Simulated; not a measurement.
# C2H9NSi2: one molecule under many settings

How do the results and run time of C2H9NSi2 respond when the settings are drawn wide?

Program: an electronic-structure code, Gaussian basis. Level of theory: the settings change from run to run. These are calculated values, not measurements.

**1. The relaxed structure**

An earlier PBE0-D4 in a triple-zeta def2 set relaxation fixed the geometry.

SMILES `C=C(N)[SiH2][SiH3]`, 14 atoms, charge 0, spin multiplicity 1.

Atoms are counted from 1 here; the program's logs count them from 0.

Bond lengths: C1–C2 1.340 Å, C1–H6 1.082 Å, C1–H7 1.087 Å, C2–N3 1.385 Å, C2–Si4 1.879 Å, N3–H8 1.006 Å, N3–H9 1.009 Å, Si4–Si5 2.337 Å, Si4–H10 1.494 Å, Si4–H11 1.490 Å, Si5–H12 1.488 Å, Si5–H13 1.487 Å, Si5–H14 1.488 Å. Angles: C2–C1–H6 121.3°, C2–C1–H7 122.0°, H6–C1–H7 116.7°, C1–C2–N3 123.7°, C1–C2–Si4 120.2°, N3–C2–Si4 116.0°, C2–N3–H8 116.5°, C2–N3–H9 116.2°, H8–N3–H9 112.8°, C2–Si4–Si5 111.6°, C2–Si4–H10 108.0°, C2–Si4–H11 110.5°, Si5–Si4–H10 109.4°, Si5–Si4–H11 110.8°, H10–Si4–H11 106.4°, Si4–Si5–H12 109.6°, Si4–Si5–H13 110.4°, Si4–Si5–H14 111.1° and more.

**2. B3LYP5/pcseg-2**

Options: a grid of angular degree 47, finite nuclei.

Contents of in.yaml:

```yaml
crystal:
  periodic: [false, false, false]
  atoms:
    - {symbol: C, position_ang: [-1.392204, 0.517704, 0.912871]}
    - {symbol: C, position_ang: [-0.119656, 0.879004, 0.701431]}
    - {symbol: N, position_ang: [0.519586, 1.886304, 1.405070]}
    - {symbol: Si, position_ang: [0.859455, 0.109404, -0.706207]}
    - {symbol: Si, position_ang: [-0.052856, -1.936649, -1.370674]}
    - {symbol: H, position_ang: [-1.876582, -0.222857, 0.291015]}
    - {symbol: H, position_ang: [-1.996278, 0.969558, 1.696122]}
    - {symbol: H, position_ang: [1.517994, 1.804076, 1.500453]}
    - {symbol: H, position_ang: [0.069410, 2.190026, 2.255875]}
    - {symbol: H, position_ang: [2.260161, -0.103595, -0.230657]}
    - {symbol: H, position_ang: [0.943518, 1.050445, -1.858099]}
    - {symbol: H, position_ang: [0.714141, -2.472670, -2.528001]}
    - {symbol: H, position_ang: [0.014163, -2.920270, -0.257418]}
    - {symbol: H, position_ang: [-1.473949, -1.779783, -1.782881]}
basis:
  gaussian: {orbitals: pcseg-2, final_grid: {core_spheres: 20, valence_spheres: 16, degree: 47}, nuclear_model: gaussian}
hamiltonian: {xc: {name: B3LYP5}}
```

Started as:

```sh
> dft run in.yaml --threads 4 --pin off --events-out ev --progress --plain --max-ram 10444MiB
```

Standard output:

```text
Functional definition: B3LYP5
  name "B3LYP5"
  cite "Stephens, Devlin, Chabalowski & Frisch, J. Phys. Chem. 98, 11623 (1994) doi:10.1021/j100096a001"
  cite "Becke, Phys. Rev. A 38, 3098 (1988) doi:10.1103/PhysRevA.38.3098"
  cite "Lee, Yang & Parr, Phys. Rev. B 37, 785 (1988) doi:10.1103/PhysRevB.37.785"
  cite "Vosko, Wilk & Nusair, Can. J. Phys. 58, 1200 (1980) doi:10.1139/p80-159"
  parameter a0 = 0.2
  parameter ax = 0.72
  parameter ac = 0.81
  exchange = (1 - a0 - ax)*slater_x + ax*b88_x + a0*exact_x
  correlation = (1 - ac)*vwn5_c + ac*lyp_c
1506 factors; their error is unknown
mean field evaluation 1: about -19452.8924 eV, gradient 6.8e1 eV
mean field evaluation 2: about -19439.7462 eV, gradient 9.7e1 eV
mean field evaluation 4: about -19463.0813 eV, gradient 8.6e0 eV
mean field evaluation 8: about -19463.2536 eV, gradient 1.7e-1 eV
mean field evaluation 16: about -19463.2756 eV, gradient 1.7e-4 eV
mean field -19463.27558473 eV, -715.2621850567 hartree, gradient 2.3e-5 eV, S^2 0.000000; 0 other end points of the search recorded, 0 dependent functions left out
reference -19463.27593767 eV, -715.2621980270 hartree; 28, 28 occupied and 256, 256 virtual orbitals, 1506 factors
Total energy: -19463.27593767 eV, -715.2621980270 hartree
```

Wall time 4.4 s (4 threads of Arm Neoverse V2, shared host); peak memory 0.63 GiB.

**3. B2PLYP/ANO-RCC-VTZP**

This run has density fitting with cc-pVTZ-jkfit.

in.yaml: that of step 2 with these lines changed.

```diff
@@ -18,3 +18,3 @@
 basis:
-  gaussian: {orbitals: pcseg-2, final_grid: {core_spheres: 20, valence_spheres: 16, degree: 47}, nuclear_model: gaussian}
-hamiltonian: {xc: {name: B3LYP5}}
+  gaussian: {orbitals: ANO-RCC-VTZP, fitting: {mean_field: cc-pVTZ-jkfit}}
+hamiltonian: {xc: {name: B2PLYP}}
```

Same command.

Standard output, shortened:

```text
Functional definition: B2PLYP
  name "B2PLYP"
  cite "Grimme, J. Chem. Phys. 124, 034108 (2006) doi:10.1063/1.2148954"
  cite "Becke, Phys. Rev. A 38, 3098 (1988) doi:10.1103/PhysRevA.38.3098"
  cite "Lee, Yang & Parr, Phys. Rev. B 37, 785 (1988) doi:10.1103/PhysRevB.37.785"
[...]
749 factors; integrals over basis functions are off by at most 4.4e-1 eV
[...]
mean field -19485.12609073 eV, -716.0651763415 hartree, gradient 3.1e-6 eV, S^2 0.000000; 0 other end points of the search recorded, 0 dependent functions left out
13 core orbitals not correlated: weight in the atoms' cores, before any rotation towards them, 1.000 or more for the frozen orbitals, at most 0.000 for the correlated occupied ones
reference -19485.12630713 eV, -716.0651842942 hartree; 15, 15 occupied and 256, 256 virtual orbitals, 749 factors
second order -26.63987938 eV of doubles, -0.00000000 eV of singles
Total energy: -19492.31907457 eV, -716.3295136220 hartree
Relativity: scalar
```

Run time: 8 s. Hardware: 4 threads of Arm Neoverse V2, shared host; peak memory 0.63 GiB.

**4. r2SCAN50/def2-TZVP**

Set apart from the defaults: D3(BJ) with three-body dispersion, the search for lower states set to light.

in.yaml: that of step 3 with these lines changed.

```diff
@@ -18,3 +18,5 @@
 basis:
-  gaussian: {orbitals: ANO-RCC-VTZP, fitting: {mean_field: cc-pVTZ-jkfit}}
-hamiltonian: {xc: {name: B2PLYP}}
+  gaussian: {orbitals: def2-TZVP}
+hamiltonian: {xc: {name: r2SCAN50}, dispersion: d3bjatm}
+scf: {lower_state_search: light}
+output: {forces: true}
```

Launched as before.

Standard output, shortened:

```text
Functional definition: r2SCAN50
  name "r2SCAN50"
  cite "Bursch, Neugebauer, Ehlert & Grimme, J. Chem. Phys. 156, 134105 (2022) doi:10.1063/5.0086040"
  cite "Furness, Kaplan, Ning, Perdew & Sun, J. Phys. Chem. Lett. 11, 8208 (2020) doi:10.1021/acs.jpclett.0c02405"
  cite "Furness, Kaplan, Ning, Perdew & Sun, J. Phys. Chem. Lett. 11, 9248 (2020) doi:10.1021/acs.jpclett.0c03077"
  parent r2scan
[...]
1563 factors; their error is unknown
[...]
mean field -19462.27084391 eV, -715.2252615127 hartree, gradient 4.4e-5 eV, S^2 0.000000; 0 other end points of the search recorded, 0 dependent functions left out
[...]
reference -19462.27085311 eV, -715.2252618509 hartree; 28, 28 occupied and 193, 193 virtual orbitals, 1563 factors
Total energy: -19462.40282727 eV, -715.2301118118 hartree
Atom 0 at    -1.392204     0.517704     0.912871 Å, force     0.366301     0.127053    -0.036514 eV/Å
[...]
Atom 4 at    -0.052856    -1.936649    -1.370674 Å, force    -0.056145    -0.118690    -0.040857 eV/Å
Atom 5 at    -1.876582    -0.222857     0.291015 Å, force     0.164937     0.208568     0.175788 eV/Å
Atom 6 at    -1.996278     0.969558     1.696122 Å, force     0.195436    -0.120750    -0.232096 eV/Å
Atom 7 at     1.517994     1.804076     1.500453 Å, force    -0.459601     0.009575    -0.039343 eV/Å
Atom 8 at     0.069410     2.190026     2.255875 Å, force     0.202592    -0.158215    -0.391871 eV/Å
Atom 9 at     2.260161    -0.103595    -0.230657 Å, force    -0.210132     0.032801    -0.057996 eV/Å
Atom 10 at     0.943518     1.050445    -1.858099 Å, force    -0.020251    -0.132976     0.178238 eV/Å
Atom 11 at     0.714141    -2.472670    -2.528001 Å, force    -0.108056     0.082932     0.171602 eV/Å
Atom 12 at     0.014163    -2.920270    -0.257418 Å, force    -0.009437     0.147577    -0.159748 eV/Å
Atom 13 at    -1.473949    -1.779783    -1.782881 Å, force     0.208699    -0.018716     0.061582 eV/Å
Dipole moment:     0.136410     0.078447     0.278003 e Å
```

Run time: 5.5 s. Hardware: 4 threads of Arm Neoverse V2, shared host; peak memory 0.68 GiB.

Largest force 0.469 eV/Å, dipole 1.53 D.

**5. LC-wPBE/ANO-RCC-VTZP**

in.yaml: that of step 4 with these lines changed.

```diff
@@ -18,5 +18,4 @@
 basis:
-  gaussian: {orbitals: def2-TZVP}
-hamiltonian: {xc: {name: r2SCAN50}, dispersion: d3bjatm}
-scf: {lower_state_search: light}
+  gaussian: {orbitals: ANO-RCC-VTZP}
+hamiltonian: {xc: {name: LC-wPBE}}
 output: {forces: true}
```

Same command.

Standard output, shortened:

```text
Functional definition: LC-wPBE
  name "LC-wPBE"
  cite "Vydrov & Scuseria, J. Chem. Phys. 125, 234109 (2006) doi:10.1063/1.2409292"
  cite "Heyd & Scuseria, J. Chem. Phys. 120, 7274 (2004) doi:10.1063/1.1668634"
  cite "Ernzerhof & Perdew, J. Chem. Phys. 109, 3313 (1998) doi:10.1063/1.476928"
  cite "Perdew, Burke & Ernzerhof, Phys. Rev. Lett. 77, 3865 (1996) doi:10.1103/PhysRevLett.77.3865"
  parent pbe
[...]
1868 factors; their error is unknown
765 factors; integrals over basis functions are off by at most 4.1e-5 eV
[...]
mean field -19495.03008574 eV, -716.4291414450 hartree, gradient 8.5e-5 eV, S^2 0.000000; 0 other end points of the search recorded, 0 dependent functions left out
[...]
reference -19495.03008575 eV, -716.4291414454 hartree; 28, 28 occupied and 256, 256 virtual orbitals, 1868 factors
Total energy: -19495.03008575 eV, -716.4291414454 hartree
Relativity: scalar
[...]
Atom 4 at    -0.052856    -1.936649    -1.370674 Å, force    -0.002212    -0.001558    -0.009288 eV/Å
Atom 5 at    -1.876582    -0.222857     0.291015 Å, force     0.033361     0.009780     0.029661 eV/Å
Atom 6 at    -1.996278     0.969558     1.696122 Å, force     0.051505    -0.014165    -0.055375 eV/Å
Atom 7 at     1.517994     1.804076     1.500453 Å, force    -0.055814     0.025334    -0.018655 eV/Å
Atom 8 at     0.069410     2.190026     2.255875 Å, force     0.039591    -0.013922    -0.087490 eV/Å
Atom 9 at     2.260161    -0.103595    -0.230657 Å, force    -0.092946     0.010904    -0.024338 eV/Å
Atom 10 at     0.943518     1.050445    -1.858099 Å, force    -0.019839    -0.055009     0.083542 eV/Å
Atom 11 at     0.714141    -2.472670    -2.528001 Å, force    -0.045119     0.034885     0.074562 eV/Å
Atom 12 at     0.014163    -2.920270    -0.257418 Å, force    -0.004330     0.062059    -0.069117 eV/Å
Atom 13 at    -1.473949    -1.779783    -1.782881 Å, force     0.092784    -0.012027     0.022132 eV/Å
Dipole moment:     0.125647     0.070798     0.265936 e Å
```

Run time: 14 s. Hardware: 4 threads of Arm Neoverse V2, shared host; peak memory 1.2 GiB.

Largest force 0.495 eV/Å, dipole 1.45 D.

**6. PBE/STO-3G**

Options: multiplicity 3, D4 dispersion.

in.yaml: that of step 5 with these lines changed.

```diff
@@ -18,4 +18,5 @@
 basis:
-  gaussian: {orbitals: ANO-RCC-VTZP}
-hamiltonian: {xc: {name: LC-wPBE}}
+  gaussian: {orbitals: STO-3G}
+magnetization: {spin_polarized: true, initial_magnetization: 2}
+hamiltonian: {xc: {name: PBE}, dispersion: d4}
 output: {forces: true}
```

Launched as before.

Standard output, shortened:

```text
Functional definition: PBE
  name "PBE"
  cite "Perdew, Burke & Ernzerhof, Phys. Rev. Lett. 77, 3865 (1996) doi:10.1103/PhysRevLett.77.3865"
  parent pbe
[...]
520 factors; integrals over basis functions are off by at most 4.3e-5 eV
[...]
mean field -19218.58274204 eV, -706.2698889467 hartree, gradient 3.2e-5 eV, S^2 2.003718; 0 other end points of the search recorded, 0 dependent functions left out
[...]
reference -19218.58276904 eV, -706.2698899389 hartree; 29, 27 occupied and 13, 15 virtual orbitals, 520 factors
Total energy: -19218.91472539 eV, -706.2820891099 hartree
Atom 0 at    -1.392204     0.517704     0.912871 Å, force    -9.853182    -1.970381     2.321594 eV/Å
Atom 1 at    -0.119656     0.879004     0.701431 Å, force    10.146382    -0.006343    -4.533822 eV/Å
Atom 2 at     0.519586     1.886304     1.405070 Å, force    -1.001138     1.174815    -0.824478 eV/Å
[...]
Atom 4 at    -0.052856    -1.936649    -1.370674 Å, force     0.238607     0.622741     0.092205 eV/Å
Atom 5 at    -1.876582    -0.222857     0.291015 Å, force    -0.354149    -0.431073    -0.229020 eV/Å
Atom 6 at    -1.996278     0.969558     1.696122 Å, force    -0.422700     0.157765     0.328141 eV/Å
Atom 7 at     1.517994     1.804076     1.500453 Å, force     2.584650    -0.096820     0.334685 eV/Å
Atom 8 at     0.069410     2.190026     2.255875 Å, force    -0.952528     0.718259     2.124132 eV/Å
Atom 9 at     2.260161    -0.103595    -0.230657 Å, force    -0.543164     0.240456    -0.297188 eV/Å
Atom 10 at     0.943518     1.050445    -1.858099 Å, force     0.088722    -0.422762     0.244910 eV/Å
Atom 11 at     0.714141    -2.472670    -2.528001 Å, force    -0.433585     0.178387     0.583287 eV/Å
Atom 12 at     0.014163    -2.920270    -0.257418 Å, force    -0.068612     0.426110    -0.594027 eV/Å
Atom 13 at    -1.473949    -1.779783    -1.782881 Å, force     0.688034    -0.175445     0.185534 eV/Å
Dipole moment:     0.182593     0.178234     0.366432 e Å
```

It took 0.9 s on 4 threads of Arm Neoverse V2, shared host.

Largest force 11.113 eV/Å, dipole 2.14 D, ⟨S²⟩ 2.004.

(Part 1 of 2 ends here.)
